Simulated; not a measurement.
# CH2I2: one species, many methods

How much do the methods differ for CH2I2? The plan is to run it at one geometry with functionals of several rungs and with coupled cluster. The yardstick is the atomisation energy at the CCSD(T) limit.

Computed with an electronic-structure code, Gaussian basis. Level: functionals in def2-TZVPP, the program's frozen cores in correlated methods.

Levels to be run: LDA (SPW92), PBE-D4, revPBE-D4, BLYP-D4, r2SCAN-D4, B97M-V, PBE0-D4, B3LYP-D4, r2SCANh-D4, r2SCAN0-D4, HSE06-D4, BHLYP-D4, CAM-B3LYP-D4, LC-ωPBE, ωB97X-V, ωB97M-V, B2PLYP, PBE-QIDH; CCSD(T)/def2-SVP; CCSD(T)/def2-TZVPP; MP2/def2-QZVPP; extrapolation to the limit; RPA on PBE.

### 1 The geometry

The geometry comes from an earlier relaxation with PBE0-D4 in a triple-zeta def2 set; it is a stationary point. I takes the def2 core potential; no spin-orbit term is included.

SMILES `ICI`, 5 atoms, charge 0, spin multiplicity 1.

Atoms are counted from 1 here; the program's logs count them from 0.

Bond lengths: I1–C2 2.122 Å, C2–I3 2.122 Å, C2–H4 1.084 Å, C2–H5 1.084 Å. Angles: I1–C2–I3 115.2°, I1–C2–H4 107.5°, I1–C2–H5 107.5°, I3–C2–H4 107.5°, I3–C2–H5 107.5°, H4–C2–H5 111.7°.

### 2 LDA

This LDA is Slater exchange with PW92 correlation.

Input file in.yaml:

```yaml
crystal:
  periodic: [false, false, false]
  atoms:
    - {symbol: I, position_ang: [-0.649375, -0.998628, 1.624434]}
    - {symbol: C, position_ang: [-0.133157, 0.090715, -0.122213]}
    - {symbol: I, position_ang: [1.923932, 0.044998, -0.642080]}
    - {symbol: H, position_ang: [-0.403526, 1.126427, 0.047701]}
    - {symbol: H, position_ang: [-0.687974, -0.337112, -0.949142]}
basis:
  gaussian: {orbitals: def2-TZVPP}
hamiltonian: {xc: lda}
output: {orbitals: {seedname: orbitals}}
```

After this run come: PBE-D4 (GGA); revPBE-D4 (GGA); BLYP-D4 (GGA); r2SCAN-D4 (meta-GGA); B97M-V (meta-GGA); PBE0-D4 (hybrid); B3LYP-D4 (hybrid); r2SCANh-D4 (hybrid); r2SCAN0-D4 (hybrid); HSE06-D4 (hybrid); BHLYP-D4 (hybrid); CAM-B3LYP-D4 (range-separated); LC-ωPBE-D4 (range-separated); ωB97X-V (range-separated); ωB97M-V (range-separated); B2PLYP (double hybrid); PBE-QIDH (double hybrid); CCSD(T) in def2-SVP; CCSD(T) in def2-TZVPP; MP2 in def2-QZVPP; RPA on PBE orbitals.

**Question.** What will the summary of the whole plan be? Wanted: atomisation energy, CCSD(T)/CBS; farthest beyond LDA; mean size of error, GGA; mean size of error, meta-GGA; mean size of error, hybrid; mean size of error, range-separated; mean size of error, double hybrid; gap, smallest and largest; T1 diagnostic.

The runs gave:

| quantity | value |
| --- | --- |
| atomisation energy, CCSD(T)/CBS | 14.306 eV |
| functionals within 0.143 eV (1.0 %) | PBE0-D4, HSE06-D4 |
| farthest beyond LDA | BHLYP-D4 (-0.849 eV) |
| mean size of error, GGA | 0.231 eV |
| mean size of error, meta-GGA | 0.270 eV |
| mean size of error, hybrid | 0.359 eV |
| mean size of error, range-separated | 0.425 eV |
| mean size of error, double hybrid | 0.342 eV |
| gap, smallest and largest | 3.48 eV (BLYP-D4), 10.31 eV (LC-ωPBE) |
| T1 diagnostic | 0.0082 |
| triples share of the correlation energy | 2.6 % |

The LDA atomisation energy is off by 2.243 eV (16 %): it overbinds. PBE-D4 misses by +0.262 eV. Double hybrids carry the basis error of their MP2 part in triple zeta, and no dispersion term here, so their miss is partly the set-up's. By mean error the best rung here is GGA (0.231 eV) and the worst beyond LDA is range-separated (0.425 eV). The gap between the best rungs is small, so their order is not settled. The reference freezes the cores and leaves out spin-orbit coupling and excitations past (T), and its outer-core shells are covered unevenly, so misses under about 0.143 eV can't be ranked. All levels share the lack of spin-orbit coupling, which lowers the free heavy atoms and so the true binding. Hartree-Fock recovers 66 % of the binding; the rest is correlation. CCSD(T) in def2-SVP is off by -1.343 eV, so the small basis spoils what the method gains. Orbital gaps span 3.5 to 10.3 eV; exact exchange widens them. Against the measured enthalpy of formation, CCSD(T)/CBS is off by -0.827 eV and PBE-D4 by -1.089 eV. Left out at every level are anharmonicity, which would lower the calculated values a little, and the spin-orbit lowering of the I, C atoms, which would raise them by several kJ/mol an atom or more for Cl, Br and I; core-valence correlation, missing in the reference, would lower it. Correlated methods include outer-core shells of I, which these sets cover unevenly.

**Sources of the measured values.**

CRC Handbook of Chemistry and Physics reports, for the gas of CH2I2 at 298.15 K: enthalpy of formation 119.5 kJ/mol.

Cost: 23 of the runs behind this (inputs of 5 atoms) took 1.2 to 44 s of wall time each (median 3.8 s), on 2 threads (processor not recorded). Among them: BLYP-D4/def2-TZVPP single point, 2 s; HSE06-D4/def2-TZVPP single point, 2.8 s; r2SCAN-D4/def2-TZVPP single point, 3.3 s; B3LYP-D4/def2-TZVPP single point, 3.9 s; wB97X-V/def2-TZVPP single point, 7.5 s; PBE0-D4/def2-TZVP vibrational analysis, 44 s. This isn't a like-for-like benchmark. The program was a development build.
